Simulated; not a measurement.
# C₃H₄F₄: single points with varied inputs

How do the results and run time of C₃H₄F₄ respond when the settings are drawn wide?

Program: an electronic-structure code, Gaussian basis. Level of theory: the settings change from run to run. These are calculated values, not measurements.

**1. The molecule**

The structure was relaxed beforehand with PBE0-D4 in a triple-zeta def2 set.

SMILES `CC(F)C(F)(F)F`, 11 atoms, charge 0, spin multiplicity 1.

Atoms are counted from 1 here; the program's logs count them from 0.

Bond lengths: C1–C2 1.504 Å, C1–H8 1.090 Å, C1–H9 1.091 Å, C1–H10 1.090 Å, C2–F3 1.376 Å, C2–C4 1.523 Å, C2–H11 1.095 Å, C4–F5 1.333 Å, C4–F6 1.340 Å, C4–F7 1.332 Å. Angles: C2–C1–H8 110.4°, C2–C1–H9 110.5°, C2–C1–H10 109.2°, H8–C1–H9 109.1°, H8–C1–H10 108.9°, H9–C1–H10 108.7°, C1–C2–F3 110.1°, C1–C2–C4 112.9°, C1–C2–H11 111.8°, F3–C2–C4 107.2°, F3–C2–H11 107.9°, C4–C2–H11 106.7°, C2–C4–F5 112.1°, C2–C4–F6 109.7°, C2–C4–F7 111.3°, F5–C4–F6 107.9°, F5–C4–F7 107.8°, F6–C4–F7 107.8°.

**2. revPBE/cc-pVTZ-DK**

Options: D4 dispersion.

in.yaml reads:

```yaml
crystal:
  periodic: [false, false, false]
  atoms:
    - {symbol: C, position_ang: [-0.121419, -1.295689, -0.187421]}
    - {symbol: C, position_ang: [0.530141, -0.032404, 0.305438]}
    - {symbol: F, position_ang: [1.760712, 0.128886, -0.288788]}
    - {symbol: C, position_ang: [-0.287636, 1.214894, -0.004294]}
    - {symbol: F, position_ang: [-0.521569, 1.350360, -1.310051]}
    - {symbol: F, position_ang: [-1.470500, 1.147499, 0.621205]}
    - {symbol: F, position_ang: [0.332807, 2.316905, 0.414975]}
    - {symbol: H, position_ang: [-0.256542, -1.257574, -1.268845]}
    - {symbol: H, position_ang: [-1.093172, -1.434480, 0.288121]}
    - {symbol: H, position_ang: [0.512734, -2.147070, 0.060085]}
    - {symbol: H, position_ang: [0.679945, -0.048327, 1.389974]}
basis:
  gaussian: {orbitals: cc-pVTZ-DK}
hamiltonian: {xc: {name: revPBE}, dispersion: d4}
```

Started as:

```
$ dft run in.yaml --threads 4 --pin off --events-out ev --progress --plain --max-ram 11315MiB
```

What it wrote:

```text
Functional definition: revPBE
  name "revPBE"
  cite "Zhang & Yang, Phys. Rev. Lett. 80, 890 (1998) doi:10.1103/PhysRevLett.80.890"
  cite "Perdew, Burke & Ernzerhof, Phys. Rev. Lett. 77, 3865 (1996) doi:10.1103/PhysRevLett.77.3865"
  parameter kappa = 1.245
  parameter beta = 0.06672455060314922
  exchange = pbe_x(kappa = kappa, mu = beta*pi^2/3)
  correlation = pbe_c(beta = beta)
1319 factors; their error is unknown
mean field evaluation 1: about -14047.7951 eV, gradient 6.4e1 eV
mean field evaluation 2: about -14040.2412 eV, gradient 8.5e1 eV
mean field evaluation 4: about -14055.5064 eV, gradient 4.9e0 eV
mean field evaluation 8: about -14055.5376 eV, gradient 2.0e-1 eV
mean field evaluation 16: about -14055.4743 eV, gradient 5.3e-4 eV
mean field -14055.47433801 eV, -516.5291547792 hartree, gradient 8.6e-5 eV, S^2 0.000000; 0 other end points of the search recorded, 0 dependent functions left out
reference -14055.47437368 eV, -516.5291560900 hartree; 29, 29 occupied and 237, 237 virtual orbitals, 1319 factors
Total energy: -14056.18272692 eV, -516.5551875913 hartree
Relativity: scalar
```

Run time: 2.4 s. Hardware: 4 threads of Arm Neoverse V1, shared host; peak memory 0.35 GiB.

**3. HF/aug-cc-pVDZ**

This run has relativity set to none, high accuracy.

in.yaml: that of step 2 with these lines changed.

```diff
@@ -15,3 +15,5 @@
 basis:
-  gaussian: {orbitals: cc-pVTZ-DK}
-hamiltonian: {xc: {name: revPBE}, dispersion: d4}
+  gaussian: {orbitals: aug-cc-pVDZ}
+hamiltonian: {xc: {name: HF}, pseudopotentials: {relativity: none}}
+accuracy: high
+output: {forces: true}
```

The command is unchanged.

What it wrote:

```text
Functional definition: HF
  name "HF"
  cite "Fock, Z. Phys. 61, 126 (1930) doi:10.1007/BF01340294"
  parent pbe
  exchange = exact_x
  correlation = 0
4016 factors; integrals over basis functions are off by at most 3.5e-9 eV
mean field evaluation 1: about -13975.6326 eV, gradient 4.7e1 eV
mean field evaluation 2: about -13975.7382 eV, gradient 4.7e1 eV
mean field evaluation 4: about -13980.2674 eV, gradient 4.4e0 eV
mean field evaluation 8: about -13980.3313 eV, gradient 2.3e-4 eV
mean field -13980.33125751 eV, -513.7676975045 hartree, gradient 2.2e-8 eV, S^2 0.000000; 0 other end points of the search recorded, 0 dependent functions left out
the calculation of the forces begins
reference -13980.33125751 eV, -513.7676975045 hartree; 29, 29 occupied and 168, 168 virtual orbitals, 4016 factors
Total energy: -13980.33125751 eV, -513.7676975045 hartree
Atom 0 at    -0.121419    -1.295689    -0.187421 Å, force    -0.112421    -0.320421    -0.167170 eV/Å
Atom 1 at     0.530141    -0.032404     0.305438 Å, force     0.164267     0.295827     0.247789 eV/Å
Atom 2 at     1.760712     0.128886    -0.288788 Å, force    -0.340892     0.006382     0.143857 eV/Å
Atom 3 at    -0.287636     1.214894    -0.004294 Å, force    -0.054233     0.294933    -0.103009 eV/Å
Atom 4 at    -0.521569     1.350360    -1.310051 Å, force     0.052983     0.020386     0.678060 eV/Å
Atom 5 at    -1.470500     1.147499     0.621205 Å, force     0.597916     0.113707    -0.353427 eV/Å
Atom 6 at     0.332807     2.316905     0.414975 Å, force    -0.396225    -0.505699    -0.230620 eV/Å
Atom 7 at    -0.256542    -1.257574    -1.268845 Å, force     0.019856    -0.023000     0.094204 eV/Å
Atom 8 at    -1.093172    -1.434480     0.288121 Å, force     0.085298     0.027797    -0.022686 eV/Å
Atom 9 at     0.512734    -2.147070     0.060085 Å, force    -0.036440     0.075751    -0.017818 eV/Å
Atom 10 at     0.679945    -0.048327     1.389974 Å, force     0.019891     0.014339    -0.269181 eV/Å
Dipole moment:    -0.131657    -0.492040     0.225767 e Å
```

Run time: 10 s. Hardware: 4 threads of Arm Neoverse V1, shared host; peak memory 1.2 GiB.

Largest force 0.704 eV/Å, dipole 2.68 D.

**4. BHLYP/aug-cc-pVDZ**

Set apart from the defaults: D3(BJ) with three-body dispersion, relativity set to none.

in.yaml: that of step 3 with these lines changed.

```diff
@@ -16,4 +16,3 @@
   gaussian: {orbitals: aug-cc-pVDZ}
-hamiltonian: {xc: {name: HF}, pseudopotentials: {relativity: none}}
-accuracy: high
+hamiltonian: {xc: {name: BHLYP}, dispersion: d3bjatm, pseudopotentials: {relativity: none}}
 output: {forces: true}
```

The command is unchanged.

What it wrote:

```text
Functional definition: BHLYP
  name "BHLYP"
  cite "Becke, J. Chem. Phys. 98, 1372 (1993) doi:10.1063/1.464304"
  cite "Becke, Phys. Rev. A 38, 3098 (1988) doi:10.1103/PhysRevA.38.3098"
  cite "Lee, Yang & Parr, Phys. Rev. B 37, 785 (1988) doi:10.1103/PhysRevB.37.785"
  parameter a = 0.5
  exchange = (1 - a)*b88_x + a*exact_x
  correlation = lyp_c
1888 factors; integrals over basis functions are off by at most 7.3e-4 eV
mean field evaluation 1: about -14034.8650 eV, gradient 5.2e1 eV
mean field evaluation 2: about -14036.2681 eV, gradient 4.6e1 eV
mean field evaluation 4: about -14039.9256 eV, gradient 2.0e0 eV
mean field evaluation 8: about -14039.9659 eV, gradient 1.4e-1 eV
mean field evaluation 16: about -14039.9659 eV, gradient 7.4e-5 eV
mean field -14039.96589761 eV, -515.9592301064 hartree, gradient 7.4e-5 eV, S^2 0.000000; 0 other end points of the search recorded, 0 dependent functions left out
the calculation of the forces begins
reference -14039.96609965 eV, -515.9592375313 hartree; 29, 29 occupied and 168, 168 virtual orbitals, 1888 factors
Total energy: -14040.20532572 eV, -515.9680289271 hartree
Atom 0 at    -0.121419    -1.295689    -0.187421 Å, force    -0.026994    -0.100771    -0.074517 eV/Å
Atom 1 at     0.530141    -0.032404     0.305438 Å, force    -0.210181     0.105611     0.189004 eV/Å
Atom 2 at     1.760712     0.128886    -0.288788 Å, force     0.000835     0.041687    -0.015766 eV/Å
Atom 3 at    -0.287636     1.214894    -0.004294 Å, force     0.173600    -0.132855     0.008609 eV/Å
Atom 4 at    -0.521569     1.350360    -1.310051 Å, force    -0.008927     0.015799     0.108576 eV/Å
Atom 5 at    -1.470500     1.147499     0.621205 Å, force     0.089860     0.025815    -0.064603 eV/Å
Atom 6 at     0.332807     2.316905     0.414975 Å, force    -0.078090    -0.061883    -0.041758 eV/Å
Atom 7 at    -0.256542    -1.257574    -1.268845 Å, force     0.013109     0.006423     0.053852 eV/Å
Atom 8 at    -1.093172    -1.434480     0.288121 Å, force     0.050549     0.031716    -0.007845 eV/Å
Atom 9 at     0.512734    -2.147070     0.060085 Å, force    -0.019119     0.054003    -0.003824 eV/Å
Atom 10 at     0.679945    -0.048327     1.389974 Å, force     0.015357     0.014456    -0.151728 eV/Å
Dipole moment:    -0.127307    -0.472608     0.212636 e Å
```

It took 4.7 s on 4 threads of Arm Neoverse V1, shared host; peak memory 0.66 GiB.

Largest force 0.302 eV/Å, dipole 2.56 D.

**5. PBE-QIDH/def2-mTZVP**

Options: density fitting with cc-pVTZ-jkfit, the search for lower states set to full.

in.yaml: that of step 4 with these lines changed.

```diff
@@ -15,4 +15,5 @@
 basis:
-  gaussian: {orbitals: aug-cc-pVDZ}
-hamiltonian: {xc: {name: BHLYP}, dispersion: d3bjatm, pseudopotentials: {relativity: none}}
+  gaussian: {orbitals: def2-mTZVP, fitting: {mean_field: cc-pVTZ-jkfit}}
+hamiltonian: {xc: {name: PBE-QIDH}}
+scf: {lower_state_search: full}
 output: {forces: true}
```

The command is unchanged.

What it wrote:

```text
Functional definition: PBE-QIDH
  name "PBE-QIDH"
  cite "Brémond, Sancho-García, Pérez-Jiménez & Adamo, J. Chem. Phys. 141, 031101 (2014) doi:10.1063/1.4890314"
  cite "Perdew, Burke & Ernzerhof, Phys. Rev. Lett. 77, 3865 (1996) doi:10.1103/PhysRevLett.77.3865"
  parameter a = 3^(-1/3)
  parameter c = 1/3
  exchange = (1 - a)*pbe_x + a*exact_x
  correlation = (1 - c)*pbe_c + c*(mp2_os + mp2_ss)
673 factors; integrals over basis functions are off by at most 1.1e-1 eV
mean field evaluation 1: about -14014.7122 eV, gradient 4.8e1 eV
mean field evaluation 2: about -14014.7100 eV, gradient 4.8e1 eV
mean field evaluation 4: about -14018.7285 eV, gradient 3.9e0 eV
mean field evaluation 8: about -14018.7617 eV, gradient 1.0e-1 eV
mean field evaluation 16: about -14018.7617 eV, gradient 5.4e-6 eV
mean field -14018.76170106 eV, -515.1799902560 hartree, gradient 5.5e-6 eV, S^2 0.000000; 0 other end points of the search recorded, 0 dependent functions left out
7 core orbitals not correlated: weight in the atoms' cores, before any rotation towards them, 1.000 or more for the frozen orbitals, at most 0.000 for the correlated occupied ones
reference -14018.76171011 eV, -515.1799905887 hartree; 22, 22 occupied and 116, 116 virtual orbitals, 673 factors
second order -35.85072275 eV of doubles, -0.00000000 eV of singles
the calculation of the forces begins
Total energy: -14030.71195103 eV, -515.6191538422 hartree
Atom 0 at    -0.121419    -1.295689    -0.187421 Å, force    -0.042535    -0.015785    -0.034483 eV/Å
Atom 1 at     0.530141    -0.032404     0.305438 Å, force    -0.083099     0.005961     0.168570 eV/Å
Atom 2 at     1.760712     0.128886    -0.288788 Å, force    -0.067542     0.007289     0.013447 eV/Å
Atom 3 at    -0.287636     1.214894    -0.004294 Å, force     0.065243    -0.047460    -0.017282 eV/Å
Atom 4 at    -0.521569     1.350360    -1.310051 Å, force     0.010345    -0.014572     0.129460 eV/Å
Atom 5 at    -1.470500     1.147499     0.621205 Å, force     0.118062    -0.006567    -0.066405 eV/Å
Atom 6 at     0.332807     2.316905     0.414975 Å, force    -0.067021    -0.102823    -0.038973 eV/Å
Atom 7 at    -0.256542    -1.257574    -1.268845 Å, force     0.031120    -0.007611     0.181003 eV/Å
Atom 8 at    -1.093172    -1.434480     0.288121 Å, force     0.159651     0.026185    -0.071753 eV/Å
Atom 9 at     0.512734    -2.147070     0.060085 Å, force    -0.099091     0.150914    -0.043543 eV/Å
Atom 10 at     0.679945    -0.048327     1.389974 Å, force    -0.025133     0.004469    -0.220041 eV/Å
Dipole moment:    -0.128801    -0.469423     0.214473 e Å
```

It took 5.5 s on 4 threads of Arm Neoverse V1, shared host; peak memory 0.3 GiB.

Largest force 0.222 eV/Å, dipole 2.55 D.

**6. HSE06/def2-SVP**

in.yaml: that of step 5 with these lines changed.

```diff
@@ -15,5 +15,4 @@
 basis:
-  gaussian: {orbitals: def2-mTZVP, fitting: {mean_field: cc-pVTZ-jkfit}}
-hamiltonian: {xc: {name: PBE-QIDH}}
-scf: {lower_state_search: full}
+  gaussian: {orbitals: def2-SVP}
+hamiltonian: {xc: {name: HSE06}}
 output: {forces: true}
```

Launched as before.

What it wrote:

```text
Functional definition: HSE06
  name "HSE06"
  cite "Heyd, Scuseria & Ernzerhof, J. Chem. Phys. 118, 8207 (2003) doi:10.1063/1.1564060"
  cite "Krukau, Vydrov, Izmaylov & Scuseria, J. Chem. Phys. 125, 224106 (2006) doi:10.1063/1.2404663"
  cite "Heyd & Scuseria, J. Chem. Phys. 120, 7274 (2004) doi:10.1063/1.1668634"
  cite "Ernzerhof & Perdew, J. Chem. Phys. 109, 3313 (1998) doi:10.1063/1.476928"
  cite "Perdew, Burke & Ernzerhof, Phys. Rev. Lett. 77, 3865 (1996) doi:10.1103/PhysRevLett.77.3865"
  parent pbe
  parameter a = 0.25
  parameter omega = 0.11/bohr
  # The whole range is PBE's own exchange, as in plane waves. The composition of these papers is wPBEh.
  exchange = pbe_x - a*pbe_x_sr(omega) + a*exact_x_sr(omega)
  correlation = pbe_c
1158 factors; integrals over basis functions are off by at most 1.6e-3 eV
93 factors; integrals over basis functions are off by at most 2.4e-7 eV
mean field evaluation 1: about -14013.7735 eV, gradient 5.0e1 eV
mean field evaluation 2: about -14012.0779 eV, gradient 5.8e1 eV
mean field evaluation 4: about -14018.5335 eV, gradient 2.1e0 eV
mean field evaluation 8: about -14018.8665 eV, gradient 3.1e-1 eV
mean field evaluation 16: about -14018.8666 eV, gradient 9.9e-5 eV
mean field -14018.86662632 eV, -515.1838461882 hartree, gradient 3.3e-5 eV, S^2 0.000000; 0 other end points of the search recorded, 0 dependent functions left out
the calculation of the forces begins
reference -14018.86665085 eV, -515.1838470898 hartree; 29, 29 occupied and 89, 89 virtual orbitals, 1158 factors
Total energy: -14018.86665085 eV, -515.1838470898 hartree
Atom 0 at    -0.121419    -1.295689    -0.187421 Å, force     0.089669     0.160663     0.148006 eV/Å
Atom 1 at     0.530141    -0.032404     0.305438 Å, force     0.182458     0.110695    -0.406117 eV/Å
Atom 2 at     1.760712     0.128886    -0.288788 Å, force    -0.178051    -0.006328     0.059128 eV/Å
Atom 3 at    -0.287636     1.214894    -0.004294 Å, force    -0.062555     0.188149     0.014904 eV/Å
Atom 4 at    -0.521569     1.350360    -1.310051 Å, force     0.029190    -0.057740     0.097322 eV/Å
Atom 5 at    -1.470500     1.147499     0.621205 Å, force     0.094086    -0.029743    -0.052165 eV/Å
Atom 6 at     0.332807     2.316905     0.414975 Å, force    -0.027160    -0.123201    -0.031452 eV/Å
Atom 7 at    -0.256542    -1.257574    -1.268845 Å, force    -0.028204     0.038801    -0.290499 eV/Å
Atom 8 at    -1.093172    -1.434480     0.288121 Å, force    -0.258061    -0.037959     0.113510 eV/Å
Atom 9 at     0.512734    -2.147070     0.060085 Å, force     0.166440    -0.234616     0.051052 eV/Å
Atom 10 at     0.679945    -0.048327     1.389974 Å, force    -0.007813    -0.008722     0.296311 eV/Å
Dipole moment:    -0.114594    -0.415878     0.192103 e Å
```

It took 1.8 s on 4 threads of Arm Neoverse V1, shared host; peak memory 0.27 GiB.

Largest force 0.459 eV/Å, dipole 2.27 D.

**7. r2SCAN50/pcseg-2**

Set apart from the defaults: coordinates scaled by 1.12, a grid of angular degree 11.

in.yaml reads:

```yaml
crystal:
  periodic: [false, false, false]
  atoms:
    - {symbol: C, position_ang: [-0.135990, -1.451172, -0.209911]}
    - {symbol: C, position_ang: [0.593758, -0.036292, 0.342091]}
    - {symbol: F, position_ang: [1.971998, 0.144352, -0.323442]}
    - {symbol: C, position_ang: [-0.322153, 1.360681, -0.004809]}
    - {symbol: F, position_ang: [-0.584158, 1.512403, -1.467258]}
    - {symbol: F, position_ang: [-1.646960, 1.285199, 0.695750]}
    - {symbol: F, position_ang: [0.372744, 2.594934, 0.464772]}
    - {symbol: H, position_ang: [-0.287327, -1.408483, -1.421106]}
    - {symbol: H, position_ang: [-1.224353, -1.606618, 0.322696]}
    - {symbol: H, position_ang: [0.574262, -2.404718, 0.067296]}
    - {symbol: H, position_ang: [0.761539, -0.054127, 1.556770]}
basis:
  gaussian: {orbitals: pcseg-2, final_grid: {core_spheres: 5, valence_spheres: 4, degree: 11}}
hamiltonian: {xc: {name: r2SCAN50}}
output: {forces: true}
```

The command is unchanged.

What it wrote:

```text
Functional definition: r2SCAN50
  name "r2SCAN50"
  cite "Bursch, Neugebauer, Ehlert & Grimme, J. Chem. Phys. 156, 134105 (2022) doi:10.1063/5.0086040"
  cite "Furness, Kaplan, Ning, Perdew & Sun, J. Phys. Chem. Lett. 11, 8208 (2020) doi:10.1021/acs.jpclett.0c02405"
  cite "Furness, Kaplan, Ning, Perdew & Sun, J. Phys. Chem. Lett. 11, 9248 (2020) doi:10.1021/acs.jpclett.0c03077"
  parent r2scan
  parameter a = 0.5
  parameter k0 = 0.174
  parameter k1 = 0.065
  parameter a1 = 4.9479
  exchange = (1 - a)*r2scan_x(k0 = k0, k1 = k1, a1 = a1) + a*exact_x
  correlation = r2scan_c
1406 factors; their error is unknown
mean field evaluation 1: about -14030.1645 eV, gradient 5.4e1 eV
mean field evaluation 2: about -14027.8719 eV, gradient 7.0e1 eV
mean field evaluation 4: about -14035.3819 eV, gradient 2.5e0 eV
mean field evaluation 8: about -14035.4230 eV, gradient 1.0e-1 eV
mean field evaluation 16: about -14035.4941 eV, gradient 1.4e-3 eV
mean field -14035.49413190 eV, -515.7948957477 hartree, gradient 8.1e-5 eV, S^2 0.000000; 0 other end points of the search recorded, 0 dependent functions left out
the calculation of the forces begins
reference -14035.49413979 eV, -515.7948960378 hartree; 29, 29 occupied and 237, 237 virtual orbitals, 1406 factors
Total energy: -14035.49413979 eV, -515.7948960378 hartree
Atom 0 at    -0.135990    -1.451172    -0.209911 Å, force     0.074495     0.087633    -0.289395 eV/Å
Atom 1 at     0.593758    -0.036292     0.342091 Å, force     0.696635     0.146357    -0.126632 eV/Å
Atom 2 at     1.971998     0.144352    -0.323442 Å, force    -4.790857    -0.476611     2.168409 eV/Å
Atom 3 at    -0.322153     1.360681    -0.004809 Å, force    -0.631678     1.427096    -0.593896 eV/Å
Atom 4 at    -0.584158     1.512403    -1.467258 Å, force     0.932493    -0.472994     6.101414 eV/Å
Atom 5 at    -1.646960     1.285199     0.695750 Å, force     5.314950     0.444849    -2.874132 eV/Å
Atom 6 at     0.372744     2.594934     0.464772 Å, force    -3.075859    -4.983544    -1.981898 eV/Å
Atom 7 at    -0.287327    -1.408483    -1.421106 Å, force     0.529556     0.004627     3.578755 eV/Å
Atom 8 at    -1.224353    -1.606618     0.322696 Å, force     3.228981     0.684131    -1.468757 eV/Å
Atom 9 at     0.574262    -2.404718     0.067296 Å, force    -1.957319     2.920829    -0.736763 eV/Å
Atom 10 at     0.761539    -0.054127     1.556770 Å, force    -0.321395     0.217627    -3.777103 eV/Å
Dipole moment:    -0.156130    -0.691961     0.284008 e Å
```

Wall time 4.6 s (4 threads of Arm Neoverse V1, shared host); peak memory 0.76 GiB.

Largest force 6.190 eV/Å, dipole 3.67 D.

**8. B3LYP5/def2-TZVPP**

Set apart from the defaults: charge -1, multiplicity 2, atoms shaken by 0.03 Å, finite nuclei, relativity set to scalar.

in.yaml reads:

```yaml
crystal:
  periodic: [false, false, false]
  atoms:
    - {symbol: C, position_ang: [-0.141962, -1.261257, -0.179320]}
    - {symbol: C, position_ang: [0.573406, -0.053803, 0.310395]}
    - {symbol: F, position_ang: [1.754696, 0.131579, -0.308902]}
    - {symbol: C, position_ang: [-0.301604, 1.244102, 0.019985]}
    - {symbol: F, position_ang: [-0.528749, 1.429585, -1.325948]}
    - {symbol: F, position_ang: [-1.500287, 1.151808, 0.628524]}
    - {symbol: F, position_ang: [0.290348, 2.304567, 0.444750]}
    - {symbol: H, position_ang: [-0.278323, -1.241609, -1.297095]}
    - {symbol: H, position_ang: [-1.081669, -1.394229, 0.273466]}
    - {symbol: H, position_ang: [0.558637, -2.097186, 0.067378]}
    - {symbol: H, position_ang: [0.651417, -0.023846, 1.433272]}
basis:
  gaussian: {orbitals: def2-TZVPP, nuclear_model: gaussian}
total_charge: -1
magnetization: {spin_polarized: true, initial_magnetization: 1}
hamiltonian: {xc: {name: B3LYP5}, pseudopotentials: {relativity: scalar}}
output: {forces: true}
```

The command is unchanged.

What it wrote:

```text
Functional definition: B3LYP5
  name "B3LYP5"
  cite "Stephens, Devlin, Chabalowski & Frisch, J. Phys. Chem. 98, 11623 (1994) doi:10.1021/j100096a001"
  cite "Becke, Phys. Rev. A 38, 3098 (1988) doi:10.1103/PhysRevA.38.3098"
  cite "Lee, Yang & Parr, Phys. Rev. B 37, 785 (1988) doi:10.1103/PhysRevB.37.785"
  cite "Vosko, Wilk & Nusair, Can. J. Phys. 58, 1200 (1980) doi:10.1139/p80-159"
  parameter a0 = 0.2
  parameter ax = 0.72
  parameter ac = 0.81
  exchange = (1 - a0 - ax)*slater_x + ax*b88_x + a0*exact_x
  correlation = (1 - ac)*vwn5_c + ac*lyp_c
1400 factors; their error is unknown
mean field evaluation 1: about -14044.2417 eV, gradient 4.0e1 eV
mean field evaluation 2: about -14033.0570 eV, gradient 6.1e1 eV
mean field evaluation 4: about -14051.4535 eV, gradient 5.0e0 eV
mean field evaluation 8: about -14051.5427 eV, gradient 1.9e-1 eV
mean field evaluation 16: about -14051.5570 eV, gradient 1.8e-3 eV
mean field evaluation 32: about -14050.9709 eV, gradient 1.0e0 eV
mean field -14051.55701074 eV, -516.3851956573 hartree, gradient 2.6e-5 eV, S^2 0.750548; 3 other end points of the search recorded, 0 dependent functions left out
the calculation of the forces begins
reference -14051.55724775 eV, -516.3852043671 hartree; 30, 29 occupied and 243, 244 virtual orbitals, 1400 factors
Total energy: -14051.55724775 eV, -516.3852043671 hartree
Relativity: scalar
Atom 0 at    -0.141962    -1.261257    -0.179320 Å, force     2.064437    -0.464144    -1.871042 eV/Å
Atom 1 at     0.573406    -0.053803     0.310395 Å, force    -3.369690     2.252328     0.104354 eV/Å
Atom 2 at     1.754696     0.131579    -0.308902 Å, force     1.572486     0.187074    -0.278727 eV/Å
Atom 3 at    -0.301604     1.244102     0.019985 Å, force     0.301831    -3.492288    -0.843672 eV/Å
Atom 4 at    -0.528749     1.429585    -1.325948 Å, force    -0.255724     0.295218    -0.144294 eV/Å
Atom 5 at    -1.500287     1.151808     0.628524 Å, force    -0.235279     0.196938     0.082061 eV/Å
Atom 6 at     0.290348     2.304567     0.444750 Å, force     1.120085     2.448511     0.958817 eV/Å
Atom 7 at    -0.278323    -1.241609    -1.297095 Å, force     0.148207    -0.074491     0.873782 eV/Å
Atom 8 at    -1.081669    -1.394229     0.273466 Å, force    -1.455739    -0.321522     1.108858 eV/Å
Atom 9 at     0.558637    -2.097186     0.067378 Å, force    -0.378769    -0.383619     0.095901 eV/Å
Atom 10 at     0.651417    -0.023846     1.433272 Å, force     0.488155    -0.644005    -0.086038 eV/Å
Dipole moment:    -0.149919     1.099577    -0.352262 e Å
```

It took 14 s on 4 threads of Arm Neoverse V1, shared host; peak memory 0.99 GiB.

Largest force 4.054 eV/Å, ⟨S²⟩ 0.751.

(Part 1 of 2 ends here.)
